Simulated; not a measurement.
# HgH5: a trial structure relaxed, part 2 of 4

Where does this trial cell of HgH5 go when cell and atoms are let free?

DFT PBE, scalar-relativistic, plane waves, PAW.

### Step 3. A loose first relaxation

input.yaml

```yaml
crystal:
  lattice:
    - [4.53970834, 0.0, 0.0]
    - [-2.26985417, 3.93150275, 0.0]
    - [0.0, 0.0, 3.60592769]
  atoms:
    - { symbol: Hg, position: [0.0, 0.0, 0.0] }
    - { symbol: H, position: [0.0, 0.5, 0.5] }
    - { symbol: H, position: [0.33333333, 0.66666667, 0.0] }
    - { symbol: H, position: [0.66666667, 0.33333333, 0.0] }
    - { symbol: H, position: [0.5, 0.0, 0.5] }
    - { symbol: H, position: [0.5, 0.5, 0.5] }
basis:
  ecutwfc: 420
kpoints:
  mp_grid: { grid: [6, 6, 6] }
hamiltonian:
  xc: pbe
scf:
  occupations: { method: gaussian, width: 0.1 }
  lower_state_search: "off"
output:
  forces: true
  stress: true
  eigenvalues: true
relax:
  adjacent_minimum: "off"
  f_tol: 0.04
  max_steps: 70
  cell: { stress_tol: 0.4 }
```

On the command line:

```
dft run input.yaml --threads 1 --pin off --max-ram 2048MiB --backend cpu --events-out ev --progress --plain --runs-dir out
```

The log of the run:

```text
Warning: RAYON_NUM_THREADS=1 ignored (pool sized by the plan → 1); use --threads N
Engine: dft, aarch64-unknown-linux-gnu
Pseudopotentials: kind: paw
Pseudopotential: Hg, paw, valence charge 20, recommended cutoff 420 eV (normal), Hg.paw
Pseudopotential: H, paw, valence charge 1, recommended cutoff 420 eV (normal), H.paw
Functional definition: PBE
  parameter kappa = 0.804
  parameter beta = 0.06672455060314922
  exchange = pbe_x(kappa = kappa, mu = beta*pi^2/3)
  correlation = pbe_c(beta = beta)
Crystal: 6 atoms, lattice volume = 64.358 Å³
Basis set: ecut = 420 eV, 1267 PW (Γ), exchange–correlation on 64×64×50 points (8 copies of the dense FFT grid, shifted against one another)
Bands: 19, of which v1, the nominal top of the filled ones, is band 13 counted from 1 (12 counted from 0)
Symmetry: 24 space group operations
Space group: P6/mmm (ITA 191), of the structure as read, at distance tolerance 4.0e-5 Å
k-points: 28 of 216
Non-local potential: Hg, projectors of the file, l = 0: 3, l = 1: 2, l = 2: 2, l = 3: 1
Non-local potential: H, projectors of the file, l = 0: 2, l = 1: 1
PAW form: soft (Blöchl's): semilocal exchange-correlation on the pseudo side does not see the compensation charge
PAW one-centre angular grid: Hg, 590 points (default); XC on 64 Gauss nodes
PAW one-centre angular grid: H, 110 points (default); XC on 64 Gauss nodes
Initial density: superposition of atomic densities (neutral atoms: chi_scale 0, normalization atom), corrected by the library's trained network
Initial wavefunctions: pseudopotential atomic-orbital guess
Functional: x = pbe(κ = 0.804, μ = 0.2195149727645171), c = pbe(β = 0.06672455060314922)
SCF iter   1: F=—  HF=-13883.547463 eV  |F-HF|=—  |Δ(HF+E_count)|=         —  Δρ=3.86e-3  dr2=1.76e-2  ethr=1.77e-3  ⟨swp⟩=5.5  Hψ=2266  notcnv=0
preconditioner: auto → none  [insulator: Δε(μ)=0.161 eV  Ē_g=9.916 eV  σ=0.100 eV  W_gap=0.70  n_scr=8 (ndim 8)  ℏωp=19.1 eV  f_vac=0.000  D(μ)=1.09/eV (n_scr^D=8)  ε∞_Penn≈4.7]
SCF iter   2: F=—  HF=-13883.548118 eV  |F-HF|=—  |Δ(HF+E_count)|=   6.54e-4  Δρ=1.51e-3  dr2=1.69e-3  ethr=7.06e-5  ⟨swp⟩=1.0  Hψ=756  notcnv=0
SCF iter   3: F=—  HF=-13883.549060 eV  |F-HF|=—  |Δ(HF+E_count)|=   9.42e-4  Δρ=4.40e-4  dr2=1.05e-4  ethr=6.75e-6  ⟨swp⟩=2.3  Hψ=830  notcnv=0
SCF iter   4: F=—  HF=-13883.549125 eV  |F-HF|=—  |Δ(HF+E_count)|=   6.59e-5  Δρ=1.45e-4  dr2=4.91e-6  ethr=4.21e-7  ⟨swp⟩=2.2  Hψ=719  notcnv=0
SCF iter   5: F=—  HF=-13883.549143 eV  |F-HF|=—  |Δ(HF+E_count)|=   1.79e-5  Δρ=3.39e-5  dr2=4.78e-7  ethr=1.97e-8  ⟨swp⟩=2.0  Hψ=738  notcnv=0
SCF iter   6: F=-13883.549144 eV  HF=-13883.549144 eV  |F-HF|=1.10e-8  |Δ(HF+E_count)|=   4.54e-7  Δρ=4.91e-6  dr2=1.03e-8  ethr=4.00e-10  ⟨swp⟩=7.4  Hψ=2264  notcnv=0
SCF 1 converged in 6 iterations: F = -13883.549144 eV  dr2 = 1.03e-8
relax step   1: F+E_penalty+E_count = -13883.54914390 eV  Δ(F+E_penalty+E_count) = +0.000e0 eV  max|allowed force component| = 2.711e-19 eV/Å  Δτ_max = 0.0000 Å  P = -12.676 GPa  Ω = 64.358 Å³  (6 SCF iters, dr2 threshold 1.00e-7 eV, accepted)
Crystal: 6 atoms, lattice volume = 55.699 Å³
Basis set: ecut = 420 eV, 1109 PW (Γ), exchange–correlation on 64×64×50 points (8 copies of the dense FFT grid, shifted against one another)
Initial density: handed on by an earlier stage of this run
Initial wavefunctions: those handed on with the density
iter 1 solved again at ethr=2.07e-4 eV; its pass at ethr=3.10e-3 eV (dr2=5.18e-2 eV) is discarded
SCF iter   1: F=—  HF=-13884.246180 eV  |F-HF|=—  |Δ(HF+E_count)|=         —  Δρ=7.21e-3  dr2=5.34e-2  ethr=2.07e-4  ⟨swp⟩=1.0  Hψ=3063  notcnv=0
preconditioner: auto → none  [metal: Δε(μ)=0.089 eV  Ē_g=10.493 eV  σ=0.100 eV  W_gap=0.42  n_scr=8 (ndim 8)  ℏωp=20.5 eV  f_vac=0.000  D(μ)=2.19/eV (n_scr^D=20)]
SCF iter   2: F=—  HF=-13884.232469 eV  |F-HF|=—  |Δ(HF+E_count)|=   1.37e-2  Δρ=2.62e-3  dr2=3.10e-3  ethr=2.07e-4  ⟨swp⟩=2.2  Hψ=711  notcnv=0
SCF iter   3: F=—  HF=-13884.231751 eV  |F-HF|=—  |Δ(HF+E_count)|=   7.19e-4  Δρ=1.13e-3  dr2=7.55e-4  ethr=1.24e-5  ⟨swp⟩=2.7  Hψ=1050  notcnv=0
SCF iter   4: F=—  HF=-13884.231640 eV  |F-HF|=—  |Δ(HF+E_count)|=   1.11e-4  Δρ=2.45e-4  dr2=1.46e-5  ethr=3.02e-6  ⟨swp⟩=1.5  Hψ=581  notcnv=0
SCF iter   5: F=—  HF=-13884.231653 eV  |F-HF|=—  |Δ(HF+E_count)|=   1.37e-5  Δρ=2.51e-5  dr2=2.78e-7  ethr=5.84e-8  ⟨swp⟩=2.0  Hψ=740  notcnv=0
SCF iter   6: F=-13884.231653 eV  HF=-13884.231653 eV  |F-HF|=1.46e-8  |Δ(HF+E_count)|=   7.30e-8  Δρ=7.06e-6  dr2=2.71e-8  ethr=1.11e-9  ⟨swp⟩=4.7  Hψ=2324  notcnv=0
SCF 2 converged in 6 iterations: F = -13884.231653 eV  dr2 = 2.71e-8
relax step   2: F+E_penalty+E_count = -13884.23165348 eV  Δ(F+E_penalty+E_count) = -6.825e-1 eV  max|allowed force component| = 5.180e-19 eV/Å  Δτ_max = 0.0000 Å  P = -11.982 GPa  Ω = 55.699 Å³  energy of the carried Pulay correction = +7.129e-3 eV  (6 SCF iters, dr2 threshold 6.00e-7 eV, accepted)
Crystal: 6 atoms, lattice volume = 48.260 Å³
Basis set: ecut = 420 eV, 935 PW (Γ), exchange–correlation on 64×64×50 points (8 copies of the dense FFT grid, shifted against one another)
iter 1 solved again at ethr=2.21e-4 eV; its pass at ethr=3.10e-3 eV (dr2=5.53e-2 eV) is discarded
SCF iter   1: F=—  HF=-13884.757203 eV  |F-HF|=—  |Δ(HF+E_count)|=         —  Δρ=8.22e-3  dr2=5.69e-2  ethr=2.21e-4  ⟨swp⟩=1.0  Hψ=3071  notcnv=0
preconditioner: auto → none  [metal: Δε(μ)=0.089 eV  Ē_g=11.378 eV  σ=0.100 eV  W_gap=0.43  n_scr=8 (ndim 8)  ℏωp=22.0 eV  f_vac=0.000  D(μ)=2.04/eV (n_scr^D=20)]
SCF iter   2: F=—  HF=-13884.740523 eV  |F-HF|=—  |Δ(HF+E_count)|=   1.67e-2  Δρ=1.99e-3  dr2=1.82e-3  ethr=2.21e-4  ⟨swp⟩=2.3  Hψ=757  notcnv=0
SCF iter   3: F=—  HF=-13884.740002 eV  |F-HF|=—  |Δ(HF+E_count)|=   5.21e-4  Δρ=6.18e-4  dr2=1.28e-4  ethr=7.29e-6  ⟨swp⟩=1.5  Hψ=868  notcnv=0
SCF iter   4: F=—  HF=-13884.740007 eV  |F-HF|=—  |Δ(HF+E_count)|=   5.53e-6  Δρ=1.68e-4  dr2=7.95e-6  ethr=5.13e-7  ⟨swp⟩=1.3  Hψ=513  notcnv=0
iter 5 did not close the SCF: its close was put off for the readings that it lacked (scf_convergence_deferred on its scf_iter line)
SCF iter   5: F=-13884.740009 eV  HF=-13884.740009 eV  |F-HF|=6.02e-8  |Δ(HF+E_count)|=   1.71e-6  Δρ=1.57e-5  dr2=5.71e-8  ethr=3.18e-8  ⟨swp⟩=1.1  Hψ=514  notcnv=0
SCF iter   6: F=-13884.740009 eV  HF=-13884.740009 eV  |F-HF|=8.43e-9  |Δ(HF+E_count)|=   8.09e-8  Δρ=7.13e-6  dr2=2.08e-8  ethr=2.28e-10  ⟨swp⟩=4.7  Hψ=2031  notcnv=0
SCF 3 converged in 6 iterations: F = -13884.740009 eV  dr2 = 2.08e-8
relax step   3: F+E_penalty+E_count = -13884.74000886 eV  Δ(F+E_penalty+E_count) = -5.084e-1 eV  max|allowed force component| = 8.312e-19 eV/Å  Δτ_max = 0.0000 Å  P = -8.884 GPa  Ω = 48.260 Å³  energy of the carried Pulay correction = +1.413e-2 eV  (6 SCF iters, dr2 threshold 6.00e-7 eV, accepted)
Crystal: 6 atoms, lattice volume = 42.505 Å³
Basis set: ecut = 420 eV, 875 PW (Γ), exchange–correlation on 64×64×50 points (8 copies of the dense FFT grid, shifted against one another)
iter 1 solved again at ethr=1.94e-4 eV; its pass at ethr=3.10e-3 eV (dr2=4.85e-2 eV) is discarded
SCF iter   1: F=—  HF=-13884.994331 eV  |F-HF|=—  |Δ(HF+E_count)|=         —  Δρ=8.37e-3  dr2=4.92e-2  ethr=1.94e-4  ⟨swp⟩=1.1  Hψ=3070  notcnv=0
preconditioner: auto → none  [metal: Δε(μ)=0.020 eV  Ē_g=12.263 eV  σ=0.100 eV  W_gap=0.11  n_scr=8 (ndim 8)  ℏωp=23.5 eV  f_vac=0.000  D(μ)=2.63/eV (n_scr^D=26)]
SCF iter   2: F=—  HF=-13884.980351 eV  |F-HF|=—  |Δ(HF+E_count)|=   1.40e-2  Δρ=2.22e-3  dr2=1.85e-3  ethr=1.94e-4  ⟨swp⟩=2.4  Hψ=740  notcnv=0
SCF iter   3: F=—  HF=-13884.979823 eV  |F-HF|=—  |Δ(HF+E_count)|=   5.28e-4  Δρ=7.35e-4  dr2=1.59e-4  ethr=7.41e-6  ⟨swp⟩=1.2  Hψ=760  notcnv=0
SCF iter   4: F=—  HF=-13884.979809 eV  |F-HF|=—  |Δ(HF+E_count)|=   1.44e-5  Δρ=1.89e-4  dr2=8.19e-6  ethr=6.36e-7  ⟨swp⟩=1.2  Hψ=512  notcnv=0
iter 5 did not close the SCF: its close was put off for the readings that it lacked (scf_convergence_deferred on its scf_iter line)
SCF iter   5: F=-13884.979811 eV  HF=-13884.979811 eV  |F-HF|=4.13e-8  |Δ(HF+E_count)|=   1.88e-6  Δρ=1.87e-5  dr2=7.12e-8  ethr=3.28e-8  ⟨swp⟩=1.1  Hψ=508  notcnv=0
SCF iter   6: F=-13884.979811 eV  HF=-13884.979811 eV  |F-HF|=2.29e-10  |Δ(HF+E_count)|=   4.47e-8  Δρ=7.78e-6  dr2=1.54e-8  ethr=2.85e-10  ⟨swp⟩=4.3  Hψ=2197  notcnv=0
SCF 4 converged in 6 iterations: F = -13884.979811 eV  dr2 = 1.54e-8
relax step   4: F+E_penalty+E_count = -13884.97981098 eV  Δ(F+E_penalty+E_count) = -2.398e-1 eV  max|allowed force component| = 1.193e-18 eV/Å  Δτ_max = 0.0000 Å  P = -2.681 GPa  Ω = 42.505 Å³  energy of the carried Pulay correction = +2.021e-2 eV  (6 SCF iters, dr2 threshold 6.00e-7 eV, accepted)
Crystal: 6 atoms, lattice volume = 40.224 Å³
Basis set: ecut = 420 eV, 777 PW (Γ), exchange–correlation on 64×64×50 points (8 copies of the dense FFT grid, shifted against one another)
iter 1 solved again at ethr=5.00e-5 eV; its pass at ethr=3.10e-3 eV (dr2=1.25e-2 eV) is discarded
SCF iter   1: F=—  HF=-13885.064389 eV  |F-HF|=—  |Δ(HF+E_count)|=         —  Δρ=4.26e-3  dr2=1.19e-2  ethr=5.00e-5  ⟨swp⟩=2.1  Hψ=3219  notcnv=0
preconditioner: auto → none  [metal: Δε(μ)=0.026 eV  Ē_g=12.736 eV  σ=0.100 eV  W_gap=0.14  n_scr=8 (ndim 8)  ℏωp=24.1 eV  f_vac=0.000  D(μ)=2.80/eV (n_scr^D=26)]
SCF iter   2: F=—  HF=-13885.061039 eV  |F-HF|=—  |Δ(HF+E_count)|=   3.35e-3  Δρ=1.23e-3  dr2=4.83e-4  ethr=4.74e-5  ⟨swp⟩=2.2  Hψ=724  notcnv=0
SCF iter   3: F=—  HF=-13885.060929 eV  |F-HF|=—  |Δ(HF+E_count)|=   1.10e-4  Δρ=3.80e-4  dr2=3.78e-5  ethr=1.93e-6  ⟨swp⟩=2.0  Hψ=828  notcnv=0
SCF iter   4: F=—  HF=-13885.060933 eV  |F-HF|=—  |Δ(HF+E_count)|=   3.50e-6  Δρ=9.19e-5  dr2=1.69e-6  ethr=1.51e-7  ⟨swp⟩=1.6  Hψ=623  notcnv=0
iter 5 did not close the SCF: its close was put off for the readings that it lacked (scf_convergence_deferred on its scf_iter line)
SCF iter   5: F=-13885.060933 eV  HF=-13885.060933 eV  |F-HF|=1.39e-8  |Δ(HF+E_count)|=   8.89e-7  Δρ=1.15e-5  dr2=2.34e-8  ethr=6.75e-9  ⟨swp⟩=2.0  Hψ=758  notcnv=0
SCF iter   6: F=-13885.060933 eV  HF=-13885.060933 eV  |F-HF|=2.55e-10  |Δ(HF+E_count)|=   1.52e-8  Δρ=1.56e-6  dr2=3.43e-10  ethr=9.35e-11  ⟨swp⟩=1.6  Hψ=1425  notcnv=0
SCF 5 converged in 6 iterations: F = -13885.060933 eV  dr2 = 3.43e-10
relax step   5: F+E_penalty+E_count = -13885.06093344 eV  Δ(F+E_penalty+E_count) = -8.112e-2 eV  max|allowed force component| = 9.035e-20 eV/Å  Δτ_max = 0.0000 Å  P = +1.234 GPa  Ω = 40.224 Å³  energy of the carried Pulay correction = +2.279e-2 eV  (6 SCF iters, dr2 threshold 6.00e-7 eV, accepted)
Crystal: 6 atoms, lattice volume = 39.622 Å³
Basis set: ecut = 420 eV, 789 PW (Γ), exchange–correlation on 64×64×50 points (8 copies of the dense FFT grid, shifted against one another)
iter 1 solved again at ethr=2.18e-5 eV; its pass at ethr=3.10e-3 eV (dr2=5.46e-3 eV) is discarded
SCF iter   1: F=—  HF=-13885.053385 eV  |F-HF|=—  |Δ(HF+E_count)|=         —  Δρ=2.81e-3  dr2=5.30e-3  ethr=2.18e-5  ⟨swp⟩=1.4  Hψ=3447  notcnv=0
preconditioner: auto → none  [metal: Δε(μ)=0.049 eV  Ē_g=13.004 eV  σ=0.100 eV  W_gap=0.27  n_scr=8 (ndim 8)  ℏωp=24.3 eV  f_vac=0.000  D(μ)=2.28/eV (n_scr^D=26)]
SCF iter   2: F=—  HF=-13885.051869 eV  |F-HF|=—  |Δ(HF+E_count)|=   1.52e-3  Δρ=9.15e-4  dr2=2.81e-4  ethr=2.12e-5  ⟨swp⟩=2.0  Hψ=695  notcnv=0
SCF iter   3: F=—  HF=-13885.051826 eV  |F-HF|=—  |Δ(HF+E_count)|=   4.33e-5  Δρ=3.18e-4  dr2=2.41e-5  ethr=1.12e-6  ⟨swp⟩=2.1  Hψ=748  notcnv=0
SCF iter   4: F=—  HF=-13885.051831 eV  |F-HF|=—  |Δ(HF+E_count)|=   5.12e-6  Δρ=9.94e-5  dr2=2.02e-6  ethr=9.63e-8  ⟨swp⟩=2.0  Hψ=759  notcnv=0
iter 5 did not close the SCF: its close was put off for the readings that it lacked (scf_convergence_deferred on its scf_iter line)
SCF iter   5: F=-13885.051832 eV  HF=-13885.051832 eV  |F-HF|=3.27e-8  |Δ(HF+E_count)|=   8.59e-7  Δρ=1.62e-5  dr2=4.43e-8  ethr=8.06e-9  ⟨swp⟩=2.6  Hψ=769  notcnv=0
SCF iter   6: F=-13885.051832 eV  HF=-13885.051832 eV  |F-HF|=6.91e-11  |Δ(HF+E_count)|=   3.99e-8  Δρ=1.50e-6  dr2=5.25e-10  ethr=1.77e-10  ⟨swp⟩=1.2  Hψ=1387  notcnv=0
SCF 6 converged in 6 iterations: F = -13885.051832 eV  dr2 = 5.25e-10
relax step   6: F+E_penalty+E_count = -13885.05183174 eV  Δ(F+E_penalty+E_count) = +9.102e-3 eV  max|allowed force component| = 3.162e-19 eV/Å  Δτ_max = 0.0000 Å  P = +3.080 GPa  Ω = 39.622 Å³  energy of the carried Pulay correction = +2.347e-2 eV  (6 SCF iters, dr2 threshold 6.00e-7 eV, rejected (line search))
Crystal: 6 atoms, lattice volume = 40.831 Å³
Basis set: ecut = 420 eV, 801 PW (Γ), exchange–correlation on 64×64×50 points (8 copies of the dense FFT grid, shifted against one another)
iter 1 solved again at ethr=2.69e-5 eV; its pass at ethr=3.10e-3 eV (dr2=6.72e-3 eV) is discarded
SCF iter   1: F=—  HF=-13885.088524 eV  |F-HF|=—  |Δ(HF+E_count)|=         —  Δρ=3.35e-3  dr2=6.58e-3  ethr=2.69e-5  ⟨swp⟩=1.8  Hψ=3137  notcnv=0
preconditioner: auto → none  [metal: Δε(μ)=0.055 eV  Ē_g=12.781 eV  σ=0.100 eV  W_gap=0.29  n_scr=8 (ndim 8)  ℏωp=24.0 eV  f_vac=0.000  D(μ)=1.82/eV (n_scr^D=8)]
SCF iter   2: F=—  HF=-13885.086864 eV  |F-HF|=—  |Δ(HF+E_count)|=   1.66e-3  Δρ=1.30e-3  dr2=5.94e-4  ethr=2.63e-5  ⟨swp⟩=2.1  Hψ=727  notcnv=0
SCF iter   3: F=—  HF=-13885.086755 eV  |F-HF|=—  |Δ(HF+E_count)|=   1.08e-4  Δρ=4.95e-4  dr2=6.90e-5  ethr=2.37e-6  ⟨swp⟩=1.0  Hψ=532  notcnv=0
SCF iter   4: F=—  HF=-13885.086751 eV  |F-HF|=—  |Δ(HF+E_count)|=   4.65e-6  Δρ=1.27e-4  dr2=3.13e-6  ethr=2.76e-7  ⟨swp⟩=1.0  Hψ=532  notcnv=0
SCF iter   5: F=—  HF=-13885.086769 eV  |F-HF|=—  |Δ(HF+E_count)|=   1.81e-5  Δρ=2.76e-5  dr2=1.23e-7  ethr=1.25e-8  ⟨swp⟩=2.3  Hψ=762  notcnv=0
SCF iter   6: F=-13885.086769 eV  HF=-13885.086769 eV  |F-HF|=1.11e-9  |Δ(HF+E_count)|=   1.43e-7  Δρ=2.81e-6  dr2=1.14e-9  ethr=1.54e-11  ⟨swp⟩=3.0  Hψ=2005  notcnv=0
SCF 7 converged in 6 iterations: F = -13885.086769 eV  dr2 = 1.14e-9
relax step   7: F+E_penalty+E_count = -13885.08676883 eV  Δ(F+E_penalty+E_count) = -2.584e-2 eV  max|allowed force component| = 1.988e-19 eV/Å  Δτ_max = 0.0000 Å  P = -0.084 GPa  Ω = 40.831 Å³  energy of the carried Pulay correction = +2.207e-2 eV  (6 SCF iters, accepted)
Basis set: ecut = 420 eV, 801 PW (Γ), exchange–correlation on 60×60×40 points (8 copies of the dense FFT grid, shifted against one another)
Initial wavefunctions: pseudopotential atomic-orbital guess (no wavefunctions were taken with the density)
iter 1 solved again at ethr=1.03e-7 eV; its pass at ethr=3.10e-3 eV (dr2=2.58e-5 eV) is discarded
SCF iter   1: F=—  HF=-13885.077880 eV  |F-HF|=—  |Δ(HF+E_count)|=         —  Δρ=7.75e-4  dr2=2.79e-5  ethr=1.03e-7  ⟨swp⟩=3.0  Hψ=3519  notcnv=0
preconditioner: auto → none  [metal: Δε(μ)=0.046 eV  Ē_g=12.750 eV  σ=0.100 eV  W_gap=0.25  n_scr=8 (ndim 8)  ℏωp=24.0 eV  f_vac=0.000  D(μ)=1.98/eV (n_scr^D=20)]
SCF iter   2: F=—  HF=-13885.077990 eV  |F-HF|=—  |Δ(HF+E_count)|=   1.10e-4  Δρ=3.79e-4  dr2=5.95e-6  ethr=1.03e-7  ⟨swp⟩=2.4  Hψ=813  notcnv=0
SCF iter   3: F=—  HF=-13885.078017 eV  |F-HF|=—  |Δ(HF+E_count)|=   2.68e-5  Δρ=6.25e-5  dr2=5.55e-7  ethr=2.38e-8  ⟨swp⟩=2.0  Hψ=771  notcnv=0
SCF iter   4: F=—  HF=-13885.078032 eV  |F-HF|=—  |Δ(HF+E_count)|=   1.46e-5  Δρ=8.17e-6  dr2=6.88e-9  ethr=2.22e-9  ⟨swp⟩=2.0  Hψ=761  notcnv=0
iter 5 did not close the SCF: its close was put off for the readings that it lacked (scf_convergence_deferred on its scf_iter line)
SCF iter   5: F=-13885.078032 eV  HF=-13885.078032 eV  |F-HF|=2.29e-10  |Δ(HF+E_count)|=   1.89e-8  Δρ=1.32e-6  dr2=2.95e-10  ethr=2.75e-11  ⟨swp⟩=2.0  Hψ=767  notcnv=0
SCF iter   6: F=-13885.078032 eV  HF=-13885.078032 eV  |F-HF|=1.82e-12  |Δ(HF+E_count)|=  2.69e-10  Δρ=1.95e-7  dr2=8.05e-12  ethr=1.18e-12  ⟨swp⟩=2.0  Hψ=1535  notcnv=0
SCF 8 converged in 6 iterations: F = -13885.078032 eV  dr2 = 8.05e-12
relax step   8: F+E_penalty+E_count = -13885.07803156 eV  Δ(F+E_penalty+E_count) = +8.737e-3 eV  max|allowed force component| = 1.988e-19 eV/Å  Δτ_max = 0.0000 Å  P = -0.255 GPa  Ω = 40.831 Å³  stress off target by 3.91e-1 GPa  SCF on the basis re-selected at this cell (its energy is not comparable with the rows above)  (6 SCF iters)
basis re-selected at this cell: Δ(F+E_penalty+E_count) = +8.737e-3 eV, ΔP = -0.171 GPa vs the last step (what re-selecting the basis moved, of the pressure what is left beyond the Pulay correction that the steps carried, after the strain that the cell walked since its last selection, with what the two solves' SCF thresholds leave and, on support functions, any second-order correction that the steps lacked; it is no measure of the basis error at this ecutwfc). The dense FFT grid was sized anew with the basis: this SCF ran on 30×30×20 points, the steps before it on 32×32×25, so part of this shift can come from that change (see relax.cell in the input reference). This SCF's stress stands 3.91e-1 GPa from its target on what of the cell is left free (relax.cell.stress_tol is 4.00e-1 GPa) and its largest allowed force component is 1.99e-19 eV/Å (relax.f_tol is 4.00e-2 eV/Å): within both
SCF converged after 6 iterations
Free energy (F): -13885.078032 eV
Harris-Foulkes:  -13885.078032 eV  (|F-HF|=1.82e-12)
Internal energy: -13885.068119 eV  (E = F + TS)
E sigma→0 (E₀):  -13885.073075 eV
Entropy (-TS):   -0.009912 eV (-1.652 meV/atom)
Fermi energy:    9.568013 eV
--- Per-component energies (eV) ---
  E_band       = -474.174761
  E_kinetic    = 661.331722
  E_local      = -3121.265685  (includes V_loc(G=0)·N_el)
  E_nonlocal   = 78.664998
  E_hartree    = 1332.669181
  E_xc         = -261.384447
  E_vxc        = -315.650261  (∫ρ·V_xc dr)
  E_paw        = -9945.899957  (= ΣΔE_a)
  E_vpaw       = -442.590755  (= ΣTr[D̂ρ^β])
  E_aug_tail   = -0.003187  (compensation charges beyond the density's cutoff)
  E_ewald      = -2629.180743
  E_smearing   = -0.009912  (= −TS)
  E_closure    = 0.000000  (closes the sum)
  Σ components = -13885.078032   (vs F -13885.078032, Δ=0.00e0)
--- Forces (eV/Å), atoms counted from 1 ---
  atom   1  Hg     0.00000000    -0.00000000     0.00000000
  atom   2  H     -0.00000000     0.00000000     0.00000000
  atom   3  H     -0.00000000     0.00000000     0.00000000
  atom   4  H      0.00000000    -0.00000000    -0.00000000
  atom   5  H      0.00000000     0.00000000     0.00000000
  atom   6  H     -0.00000000     0.00000000     0.00000000
  max |Σ_I F_I| component: 9.04e-21 eV/Å
--- Stress (GPa, compression-positive) ---
       -0.390975       0.000000       0.000000
       -0.000000      -0.390975       0.000000
        0.000000       0.000000       0.017994
  P = ⅓ Tr σ = -0.2547 GPa (-2.547 kbar)
--- Band table (eV; the first three rows and the last of 28) ---
  k-point 0: bands = ["-105.4441", "-53.9230", "-53.8831", "-53.8831", "-2.1899", "0.9285", "2.0474", "2.0474", "3.2817", "3.2817", "7.9772", "10.0543", "10.0543", "11.7145", "13.0506", "13.0506", "14.1723", "19.5810", "26.4289"]
  k-point 1: bands = ["-105.4432", "-53.9492", "-53.8810", "-53.8810", "-1.6458", "1.4667", "2.1813", "2.1813", "2.8916", "2.8916", "8.3225", "10.1016", "10.1016", "10.8445", "12.3523", "13.9927", "13.9927", "22.2549", "23.1561"]
  k-point 2: bands = ["-105.4413", "-54.0011", "-53.8767", "-53.8767", "-0.1566", "2.2242", "2.2242", "2.4649", "2.4649", "2.5929", "7.2753", "9.1711", "10.2019", "10.2019", "13.2341", "16.2491", "16.2491", "19.5431", "20.0632"]
  k-point 27: bands = ["-105.4404", "-54.0269", "-53.8751", "-53.8751", "1.2203", "1.2203", "2.4278", "2.4278", "3.4727", "6.8294", "6.8294", "7.3943", "7.3943", "7.7179", "9.6129", "14.5986", "19.6866", "19.6866", "22.6665"]
--- Relaxed structure (7 steps of the walk, 6 accepted, 1 SCFs on fresh bases) ---
  F+E_penalty+E_count = -13885.07803156 eV   max|allowed force component| = 1.988e-19 eV/Å   (the final SCF, on the basis selected at the relaxed cell)
  cell:  # Å, volume = 40.8311 Å³
    - [4.085870198377668, 1.2363124836447377e-33, -5.527044044529417e-33]
    - [-2.042935099188834, 3.5384673883608238, 2.2596735432754493e-33]
    - [-5.3144242611037325e-33, -4.621238487916289e-34, 2.8241726982825877]
  atoms:
    - { symbol: Hg, position: [-3.101827562399579e-36, -1.668999156371883e-35, 1.0522649376997362e-34] }
    - { symbol: H, position: [6.829917886058403e-34, 0.5, 0.49999999999999994] }
    - { symbol: H, position: [0.33333333333333326, 0.6666666666666665, -3.4210056326714393e-35] }
    - { symbol: H, position: [0.6666666666666666, 0.33333333333333326, -6.314053255625184e-35] }
    - { symbol: H, position: [0.5, -8.505538760315522e-36, 0.49999999999999994] }
    - { symbol: H, position: [0.5, 0.5, 0.49999999999999994] }
```

It took 17 s on 1 thread of Arm Neoverse V1, shared host; peak memory 0.32 GiB.

Step by step:

| step | E - E(step 1) (eV/cell) | largest force component (eV/Å) | pressure (GPa) | volume (Å³) |
| --- | --- | --- | --- | --- |
| 1 | 0.0000 | 0.0000 | -12.68 | 64.36 |
| 2 | -0.6825 | 0.0000 | -11.98 | 55.70 |
| 3 | -1.1909 | 0.0000 | -8.88 | 48.26 |
| 4 | -1.4307 | 0.0000 | -2.68 | 42.51 |
| 5 | -1.5118 | 0.0000 | 1.23 | 40.22 |
| 6 | -1.5027 | 0.0000 | 3.08 | 39.62 |
| 7 | -1.5376 | 0.0000 | -0.08 | 40.83 |
| 8 | -1.5289 | 0.0000 | -0.25 | 40.83 |

Step 1 is the start. Step 8 repeats the geometry before it on a plane-wave basis chosen anew for that cell, so its energy need not be comparable with the rows above. Step 6 was tried and not accepted.

|  | before | after | change |
| --- | --- | --- | --- |
| a (Å) | 4.540 | 4.086 | -10.0 % |
| b (Å) | 4.540 | 4.086 | -10.0 % |
| c (Å) | 3.606 | 2.824 | -21.7 % |
| volume (Å³/atom) | 10.73 | 6.81 | -36.6 % |
| shortest distance (Å) | 2.229 | 1.840 | -17.5 % |
| space group (0.01 Å) | P6/mmm | P6/mmm | same |

The run keeps the 24 symmetry operations of the start, so it could not have lowered the symmetry.

(Continued in part 3 of 4.)
